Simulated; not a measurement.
HfO2 under changes of volume

One of the cells (10.955 Å³/atom); the others are scaled copies at fixed shape and fractional positions:

```
Hf O
1.0
     5.21946    0.00000    0.00000
     0.00000    5.00476    0.00000
     0.00000    0.00000    5.03269
Hf O
4 8
Direct
  0.96699 0.73252 0.74144
  0.53301 0.73252 0.24144
  0.46699 0.26748 0.74144
  0.03301 0.26748 0.24144
  0.63213 0.92865 0.87927
  0.86787 0.92865 0.37927
  0.23395 0.53988 0.49229
  0.26605 0.53988 0.99229
  0.76605 0.46012 0.99229
  0.73395 0.46012 0.49229
  0.13213 0.07135 0.87927
  0.36787 0.07135 0.37927
```

Measurements of this composition are mostly on another form, of space group No. 14.

- Program: an electronic-structure code
- Functional: LDA
- Potentials or basis: JTH PAW LDA
- Cutoff: 1380 eV
- Density cutoff: 6900 eV
- k mesh: 5 × 6 × 5
- Occupations: fermi-dirac, width 0.05 eV
- Spin: no spin polarisation

```csv
volume (Å³/atom),energy over the lowest point (meV/atom),pressure (GPa),gap on the mesh (eV),largest force (eV/Å)
10.298,10.38,10.2,4.47,0.303
10.517,0.94,3.7,4.40,0.213
10.736,0.00,-2.2,4.33,0.140
10.955,?,?,?,?
11.175,20.25,-12.2,4.20,0.147
11.394,39.95,-16.5,4.13,0.205
11.613,65.16,-20.3,4.06,0.264
```

Q: What does the run at 10.955 Å³/atom give?

A: Energy over the lowest point 6.70 meV/atom; pressure -7.5 GPa; gap on the mesh 4.26 eV; largest force 0.102 eV/Å.

Worked out: A Birch-Murnaghan fit of order 3 (a polynomial in V^(-2/3)) to the other rows has its minimum at 10.65 Å³/atom with B0 = V·E''(V) = 282 GPa and B' = 4.2 at fixed shape and positions, which overstates the stiffness. It gives 6.66 meV/atom at 10.955 Å³/atom, against the run's 6.70, and -dE/dV = -7.5 GPa, against -7.5. A straight line through the other rows of the gap, of slope -3.39 eV per unit of ln V, gives 4.26 eV, against the run's 4.26.

Energies are extrapolated to zero smearing.

Caveats: odd divisions of the mesh miss points on the zone boundary, where band edges often lie, so the gap on the mesh can be too wide; spin-orbit coupling is left out, which moves the levels of the heavy elements.

A mesh can miss the band edges.

Time and hardware: 7 timed runs behind this (LDA single point; inputs of 12 atoms) took 66 s to 2 min of wall time each (median 80 s), on 2 threads of Arm Neoverse V1. Launch command: `dft run input.yaml --threads 2 --pin off --max-ram 5120MiB --backend cpu --events-out ev --progress --plain --runs-dir out`. The hosts were shared with other jobs. The program was a development build.
